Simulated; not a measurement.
# C₄H₁₂N₂Si: one molecule under many settings, part 2 of 2

Gaussian basis; the settings change from run to run. The steps go on from the part before.

## (7) wPBEh/def2-TZVP

Set apart from the defaults: charge +1, multiplicity 2, density fitting with def2-universal-jkfit.

Input file in.yaml:

```yaml
crystal:
  periodic: [false, false, false]
  atoms:
    - {symbol: C, position_ang: [2.771011, -0.292067, -0.382329]}
    - {symbol: N, position_ang: [1.327259, -0.339148, -0.318803]}
    - {symbol: C, position_ang: [0.822639, -1.676420, -0.124126]}
    - {symbol: Si, position_ang: [0.479190, 1.128000, -0.666267]}
    - {symbol: N, position_ang: [-1.098441, 0.885257, 0.000548]}
    - {symbol: C, position_ang: [-1.521783, 0.047734, 1.096075]}
    - {symbol: C, position_ang: [-2.152362, 1.751802, -0.478013]}
    - {symbol: H, position_ang: [3.227504, -0.558208, 0.579917]}
    - {symbol: H, position_ang: [3.159724, -0.985142, -1.139961]}
    - {symbol: H, position_ang: [3.101636, 0.718262, -0.639325]}
    - {symbol: H, position_ang: [1.025600, -2.060008, 0.885426]}
    - {symbol: H, position_ang: [-0.251650, -1.714282, -0.297857]}
    - {symbol: H, position_ang: [1.300538, -2.364671, -0.833282]}
    - {symbol: H, position_ang: [-2.223162, -0.736714, 0.779467]}
    - {symbol: H, position_ang: [-0.666229, -0.427050, 1.573910]}
    - {symbol: H, position_ang: [-2.035057, 0.653038, 1.854454]}
    - {symbol: H, position_ang: [-2.966068, 1.180592, -0.943563]}
    - {symbol: H, position_ang: [-1.757650, 2.441434, -1.229501]}
    - {symbol: H, position_ang: [-2.584400, 2.343492, 0.339730]}
basis:
  gaussian: {orbitals: def2-TZVP, fitting: {mean_field: def2-universal-jkfit}}
total_charge: 1
magnetization: {spin_polarized: true, initial_magnetization: 1}
hamiltonian: {xc: {name: wPBEh}}
output: {forces: true}
```

Run with:

```sh
dft run in.yaml --threads 2 --pin off --events-out ev --progress --plain --max-ram 32768MiB --backend cuda --devices 0, --max-vram 18GiB
```

The program printed:

```text
Functional definition: wPBEh
  name "wPBEh"
  cite "Heyd, Scuseria & Ernzerhof, J. Chem. Phys. 118, 8207 (2003) doi:10.1063/1.1564060"
  cite "Krukau, Vydrov, Izmaylov & Scuseria, J. Chem. Phys. 125, 224106 (2006) doi:10.1063/1.2404663"
  cite "Heyd & Scuseria, J. Chem. Phys. 120, 7274 (2004) doi:10.1063/1.1668634"
  cite "Ernzerhof & Perdew, J. Chem. Phys. 109, 3313 (1998) doi:10.1063/1.476928"
  cite "Perdew, Burke & Ernzerhof, Phys. Rev. Lett. 77, 3865 (1996) doi:10.1103/PhysRevLett.77.3865"
  parent pbe
  parameter a = 0.25
  parameter omega = 0.11/bohr
  exchange = wpbe_x - a*pbe_x_sr(omega) + a*exact_x_sr(omega)
  correlation = pbe_c
798 factors; integrals over basis functions are off by at most 4.0e-1 eV
798 factors; integrals over basis functions are off by at most 1.8e-7 eV
mean field evaluation 1: about -15155.5141 eV, gradient 8.0e1 eV
mean field evaluation 2: about -15052.7990 eV, gradient 1.5e2 eV
mean field evaluation 4: about -15184.3636 eV, gradient 1.8e1 eV
mean field evaluation 8: about -15185.7957 eV, gradient 5.4e-1 eV
mean field evaluation 16: about -15185.8043 eV, gradient 4.9e-3 eV
mean field evaluation 32: about -15185.7596 eV, gradient 2.6e0 eV
mean field -15185.80425237 eV, -558.0680129669 hartree, gradient 1.4e-5 eV, S^2 0.770938; 4 other end points of the search recorded, 0 dependent functions left out
the calculation of the forces begins
reference -15185.80430060 eV, -558.0680147393 hartree; 32, 31 occupied and 263, 264 virtual orbitals, 798 factors
Total energy: -15185.80430060 eV, -558.0680147393 hartree
Atom 0 at     2.771011    -0.292067    -0.382329 Å, force     0.512321     0.299530    -0.259369 eV/Å
Atom 1 at     1.327259    -0.339148    -0.318803 Å, force     0.186935     0.154109     0.498350 eV/Å
Atom 2 at     0.822639    -1.676420    -0.124126 Å, force    -0.432952    -0.435109    -0.597279 eV/Å
Atom 3 at     0.479190     1.128000    -0.666267 Å, force    -0.256654    -0.601841     0.356957 eV/Å
Atom 4 at    -1.098441     0.885257     0.000548 Å, force    -0.221483    -0.234656    -0.450412 eV/Å
Atom 5 at    -1.521783     0.047734     1.096075 Å, force     0.285340     0.088953     0.802604 eV/Å
Atom 6 at    -2.152362     1.751802    -0.478013 Å, force    -0.138520     0.576611    -0.260472 eV/Å
Atom 7 at     3.227504    -0.558208     0.579917 Å, force    -0.226931    -0.068985    -0.007121 eV/Å
Atom 8 at     3.159724    -0.985142    -1.139961 Å, force    -0.080767     0.098546     0.080091 eV/Å
Atom 9 at     3.101636     0.718262    -0.639325 Å, force     0.062584    -0.066455     0.011208 eV/Å
Atom 10 at     1.025600    -2.060008     0.885426 Å, force     0.126823     0.282267    -0.022782 eV/Å
Atom 11 at    -0.251650    -1.714282    -0.297857 Å, force     0.059394    -0.055123     0.032835 eV/Å
Atom 12 at     1.300538    -2.364671    -0.833282 Å, force    -0.034200     0.081856     0.100486 eV/Å
Atom 13 at    -2.223162    -0.736714     0.779467 Å, force     0.067863     0.173948    -0.247795 eV/Å
Atom 14 at    -0.666229    -0.427050     1.573910 Å, force    -0.086849    -0.009043     0.005194 eV/Å
Atom 15 at    -2.035057     0.653038     1.854454 Å, force     0.038430    -0.071934    -0.106420 eV/Å
Atom 16 at    -2.966068     1.180592    -0.943563 Å, force     0.137032    -0.141681     0.132127 eV/Å
Atom 17 at    -1.757650     2.441434    -1.229501 Å, force    -0.088382     0.005968     0.024679 eV/Å
Atom 18 at    -2.584400     2.343492     0.339730 Å, force     0.090017    -0.076962    -0.092882 eV/Å
Dipole moment:    -0.049466    -0.115846     0.068735 e Å
```

Run time: 9 s. Hardware: 1 × H100 (card shared with other runs) with 2 threads of AMD EPYC 7R13, shared host.

Largest force 0.856 eV/Å, ⟨S²⟩ 0.771.

## (8) PBEsol/STO-3G

Options: charge +1, multiplicity 2, a point charge of 1.00 e beside it, relativity set to none.

in.yaml, as its differences from that of step 7:

```diff
@@ -23,6 +23,5 @@
 basis:
-  gaussian: {orbitals: def2-TZVP, fitting: {mean_field: def2-universal-jkfit}}
+  gaussian: {orbitals: STO-3G, point_charges: [{charge: 1.00, position_ang: [5.737, -0.500, -0.262]}]}
 total_charge: 1
 magnetization: {spin_polarized: true, initial_magnetization: 1}
-hamiltonian: {xc: {name: wPBEh}}
-output: {forces: true}
+hamiltonian: {xc: {name: PBEsol}, pseudopotentials: {relativity: none}}
```

Run with:

```sh
dft run in.yaml --threads 2 --pin off --events-out ev --progress --plain --max-ram 32768MiB --backend cpu
```

The program printed:

```text
Functional definition: PBEsol
  name "PBEsol"
  cite "Perdew et al., Phys. Rev. Lett. 100, 136406 (2008) doi:10.1103/PhysRevLett.100.136406"
  cite "Perdew, Burke & Ernzerhof, Phys. Rev. Lett. 77, 3865 (1996) doi:10.1103/PhysRevLett.77.3865"
  parent pbesol
  exchange = pbesol_x
  correlation = pbesol_c
692 factors; integrals over basis functions are off by at most 4.5e-5 eV
mean field evaluation 1: about -14947.2726 eV, gradient 2.7e1 eV
mean field evaluation 2: about -14916.0757 eV, gradient 7.1e1 eV
mean field evaluation 4: about -14952.4225 eV, gradient 1.4e1 eV
mean field evaluation 8: about -14953.7309 eV, gradient 3.5e-1 eV
mean field evaluation 16: about -14953.5394 eV, gradient 1.7e-4 eV
mean field -14953.53938252 eV, -549.5324364344 hartree, gradient 3.0e-5 eV, S^2 0.755175; 2 other end points of the search recorded, 0 dependent functions left out
reference -14953.53941546 eV, -549.5324376450 hartree; 32, 31 occupied and 19, 20 virtual orbitals, 692 factors
Total energy: -14953.53941546 eV, -549.5324376450 hartree
```

Wall time 2.8 s (2 threads of AMD EPYC 7R13, shared host).

⟨S²⟩ 0.755.

## (9) PBE0/def2-TZVP

This run has D3(BJ) with three-body dispersion.

in.yaml, as its differences from that of step 8:

```diff
@@ -23,5 +23,4 @@
 basis:
-  gaussian: {orbitals: STO-3G, point_charges: [{charge: 1.00, position_ang: [5.737, -0.500, -0.262]}]}
-total_charge: 1
-magnetization: {spin_polarized: true, initial_magnetization: 1}
-hamiltonian: {xc: {name: PBEsol}, pseudopotentials: {relativity: none}}
+  gaussian: {orbitals: def2-TZVP}
+hamiltonian: {xc: {name: PBE0}, dispersion: d3bjatm}
+output: {forces: true}
```

Run with:

```sh
dft run in.yaml --threads 2 --pin off --events-out ev --progress --plain --max-ram 32768MiB --backend cuda --devices 0, --max-vram 18GiB
```

The program printed:

```text
Functional definition: PBE0
  name "PBE0"
  cite "Adamo & Barone, J. Chem. Phys. 110, 6158 (1999) doi:10.1063/1.478522"
  cite "Perdew, Burke & Ernzerhof, Phys. Rev. Lett. 77, 3865 (1996) doi:10.1103/PhysRevLett.77.3865"
  parent pbe
  parameter a = 0.25
  parameter kappa = 0.804
  parameter beta = 0.06672455060314922
  exchange = (1 - a)*pbe_x(kappa = kappa, mu = beta*pi^2/3) + a*exact_x
  correlation = pbe_c(beta = beta)
1826 factors; their error is unknown
mean field evaluation 1: about -15175.9393 eV, gradient 8.5e1 eV
mean field evaluation 2: about -15151.2812 eV, gradient 1.3e2 eV
mean field evaluation 4: about -15192.1554 eV, gradient 6.8e0 eV
mean field evaluation 8: about -15192.2404 eV, gradient 4.7e-2 eV
mean field evaluation 16: about -15192.2590 eV, gradient 4.7e-4 eV
mean field -15192.25901059 eV, -558.3052209562 hartree, gradient 3.7e-5 eV, S^2 0.000000; 0 other end points of the search recorded, 0 dependent functions left out
the calculation of the forces begins
reference -15192.25905168 eV, -558.3052224661 hartree; 32, 32 occupied and 263, 263 virtual orbitals, 1826 factors
Total energy: -15192.69064507 eV, -558.3210832306 hartree
Atom 0 at     2.771011    -0.292067    -0.382329 Å, force     0.006032    -0.001219    -0.000066 eV/Å
Atom 1 at     1.327259    -0.339148    -0.318803 Å, force     0.002717    -0.007326     0.000790 eV/Å
Atom 2 at     0.822639    -1.676420    -0.124126 Å, force     0.000092    -0.005832     0.001930 eV/Å
Atom 3 at     0.479190     1.128000    -0.666267 Å, force     0.001277     0.003034    -0.001848 eV/Å
Atom 4 at    -1.098441     0.885257     0.000548 Å, force    -0.006390    -0.001296     0.004415 eV/Å
Atom 5 at    -1.521783     0.047734     1.096075 Å, force    -0.003898    -0.003228     0.003376 eV/Å
Atom 6 at    -2.152362     1.751802    -0.478013 Å, force    -0.005272     0.003048    -0.001044 eV/Å
Atom 7 at     3.227504    -0.558208     0.579917 Å, force    -0.002923     0.000541    -0.001988 eV/Å
Atom 8 at     3.159724    -0.985142    -1.139961 Å, force    -0.002490     0.001232     0.001348 eV/Å
Atom 9 at     3.101636     0.718262    -0.639325 Å, force    -0.002076    -0.001898     0.000473 eV/Å
Atom 10 at     1.025600    -2.060008     0.885426 Å, force    -0.000218     0.003745    -0.002492 eV/Å
Atom 11 at    -0.251650    -1.714282    -0.297857 Å, force     0.002100     0.004214     0.000315 eV/Å
Atom 12 at     1.300538    -2.364671    -0.833282 Å, force     0.000326     0.003461     0.001051 eV/Å
Atom 13 at    -2.223162    -0.736714     0.779467 Å, force     0.003113     0.002961    -0.001414 eV/Å
Atom 14 at    -0.666229    -0.427050     1.573910 Å, force     0.000567     0.002258    -0.004177 eV/Å
Atom 15 at    -2.035057     0.653038     1.854454 Å, force     0.001320     0.000367    -0.003363 eV/Å
Atom 16 at    -2.966068     1.180592    -0.943563 Å, force     0.003178     0.000082     0.001636 eV/Å
Atom 17 at    -1.757650     2.441434    -1.229501 Å, force     0.000384    -0.002079     0.001895 eV/Å
Atom 18 at    -2.584400     2.343492     0.339730 Å, force     0.002162    -0.002067    -0.000838 eV/Å
Dipole moment:    -0.143832    -0.337118     0.199978 e Å
```

It took 3.9 s on 1 × H100 (card shared with other runs) with 2 threads of AMD EPYC 7R13, shared host; peak host memory 0.91 GiB.

Largest force 0.008 eV/Å, dipole 2.01 D.

## (10) LC-wPBE/def2-SVP

Set apart from the defaults: high accuracy, the search for lower states set to off.

in.yaml, as its differences from that of step 9:

```diff
@@ -23,4 +23,6 @@
 basis:
-  gaussian: {orbitals: def2-TZVP}
-hamiltonian: {xc: {name: PBE0}, dispersion: d3bjatm}
+  gaussian: {orbitals: def2-SVP}
+hamiltonian: {xc: {name: LC-wPBE}}
+accuracy: high
+scf: {lower_state_search: off}
 output: {forces: true}
```

Run with:

```sh
dft run in.yaml --threads 2 --pin off --events-out ev --progress --plain --max-ram 32768MiB --backend cpu
```

The program printed:

```text
Functional definition: LC-wPBE
  name "LC-wPBE"
  cite "Vydrov & Scuseria, J. Chem. Phys. 125, 234109 (2006) doi:10.1063/1.2409292"
  cite "Heyd & Scuseria, J. Chem. Phys. 120, 7274 (2004) doi:10.1063/1.1668634"
  cite "Ernzerhof & Perdew, J. Chem. Phys. 109, 3313 (1998) doi:10.1063/1.476928"
  cite "Perdew, Burke & Ernzerhof, Phys. Rev. Lett. 77, 3865 (1996) doi:10.1103/PhysRevLett.77.3865"
  parent pbe
  parameter omega = 0.4/bohr
  exchange = pbe_x_sr(omega) + exact_x_lr(omega)
  correlation = pbe_c
these checks for a lower state are left out or cut short: stability, starts, cluster_reference, orbital_swaps, neighbouring_geometries, increment
4133 factors; integrals over basis functions are off by at most 2.2e-8 eV
880 factors; integrals over basis functions are off by at most 2.5e-9 eV
mean field evaluation 1: about -15181.0990 eV, gradient 4.8e1 eV
mean field evaluation 2: about -15182.6692 eV, gradient 4.3e1 eV
mean field evaluation 4: about -15186.5491 eV, gradient 2.0e0 eV
mean field evaluation 8: about -15186.5700 eV, gradient 7.8e-2 eV
mean field evaluation 16: about -15186.5701 eV, gradient 8.3e-5 eV
mean field -15186.57008079 eV, -558.0961566423 hartree, gradient 1.7e-8 eV, S^2 0.000000; 0 other end points of the search recorded, 0 dependent functions left out
the calculation of the forces begins
reference -15186.57008079 eV, -558.0961566423 hartree; 32, 32 occupied and 130, 130 virtual orbitals, 4133 factors
Total energy: -15186.57008079 eV, -558.0961566423 hartree
Atom 0 at     2.771011    -0.292067    -0.382329 Å, force    -0.218120    -0.029072     0.003324 eV/Å
Atom 1 at     1.327259    -0.339148    -0.318803 Å, force     0.115890    -0.142591     0.073009 eV/Å
Atom 2 at     0.822639    -1.676420    -0.124126 Å, force     0.114854     0.192824    -0.000268 eV/Å
Atom 3 at     0.479190     1.128000    -0.666267 Å, force     0.092515     0.216857    -0.128683 eV/Å
Atom 4 at    -1.098441     0.885257     0.000548 Å, force    -0.191787    -0.035301     0.032612 eV/Å
Atom 5 at    -1.521783     0.047734     1.096075 Å, force     0.019826     0.122664    -0.186961 eV/Å
Atom 6 at    -2.152362     1.751802    -0.478013 Å, force     0.149060    -0.132728     0.092641 eV/Å
Atom 7 at     3.227504    -0.558208     0.579917 Å, force     0.113904    -0.046463     0.185222 eV/Å
Atom 8 at     3.159724    -0.985142    -1.139961 Å, force     0.110705    -0.120104    -0.154689 eV/Å
Atom 9 at     3.101636     0.718262    -0.639325 Å, force     0.106916     0.207639    -0.061679 eV/Å
Atom 10 at     1.025600    -2.060008     0.885426 Å, force     0.026265    -0.088818     0.197051 eV/Å
Atom 11 at    -0.251650    -1.714282    -0.297857 Å, force    -0.255570    -0.041617    -0.054639 eV/Å
Atom 12 at     1.300538    -2.364671    -0.833282 Å, force     0.067727    -0.149007    -0.141734 eV/Å
Atom 13 at    -2.223162    -0.736714     0.779467 Å, force    -0.134433    -0.164756    -0.046539 eV/Å
Atom 14 at    -0.666229    -0.427050     1.573910 Å, force     0.189706    -0.112508     0.146043 eV/Å
Atom 15 at    -2.035057     0.653038     1.854454 Å, force    -0.087774     0.101986     0.169590 eV/Å
Atom 16 at    -2.966068     1.180592    -0.943563 Å, force    -0.173840    -0.094012    -0.101878 eV/Å
Atom 17 at    -1.757650     2.441434    -1.229501 Å, force     0.054338     0.170279    -0.162510 eV/Å
Atom 18 at    -2.584400     2.343492     0.339730 Å, force    -0.100182     0.144729     0.140087 eV/Å
Dipole moment:    -0.153325    -0.359368     0.213177 e Å
Checks for a lower state left out: stability, starts, cluster_reference, orbital_swaps, neighbouring_geometries, increment
```

Run time: 17 s. Hardware: 2 threads of AMD EPYC 7R13, shared host.

Largest force 0.269 eV/Å, dipole 2.14 D.

## (11) All runs side by side

| level | charge | multiplicity | geometry | functions | energy (eV) | time |
| --- | --- | --- | --- | --- | --- | --- |
| PBE-QIDH/x2c-TZVPPall | -1 | 2 | relaxed | 396 | -15207.623 | 20 s |
| PBE/6-31G | 0 | 1 | relaxed | 91 | -15184.880 | 3.5 s |
| PBE/aug-pcseg-2 | 1 | 2 | relaxed | 602 | -15184.178 | 19 s |
| SPW92/6-31G* | 0 | 1 | relaxed | 133 | -15103.922 | 3.4 s |
| B2GP-PLYP/aug-cc-pVDZ | -1 | 2 | relaxed | 273 | -15187.187 | 61 s |
| wPBEh/def2-TZVP | 1 | 2 | relaxed | 295 | -15185.804 | 9 s |
| PBEsol/STO-3G | 1 | 2 | relaxed, point charge | 51 | -14953.539 | 2.8 s |
| PBE0/def2-TZVP | 0 | 1 | relaxed | 295 | -15192.691 | 3.9 s |
| LC-wPBE/def2-SVP | 0 | 1 | relaxed | 162 | -15186.570 | 17 s |

## (12) Results

This closing draws on all 2 parts.

| quantity | value |
| --- | --- |
| runs | 9 |
| quickest | PBEsol/STO-3G, 2.8 s |
| slowest | B2GP-PLYP/aug-cc-pVDZ, 61 s |
| spread of total energies, same state and geometry | 88.8 eV |
| dipole, same state and geometry | 2.01 to 2.43 D |

In words: Run time spans a factor of 22, from PBEsol/STO-3G to B2GP-PLYP/aug-cc-pVDZ. The jobs differ in tasks and options as well as level. At the PBE0-D4/def2-TZVP geometry and in the same state, runs without warnings or point charges leave forces up to 2.41 eV/Å (PBE/6-31G). At that geometry and state the dipole changes by 21 % between the lowest and highest value.
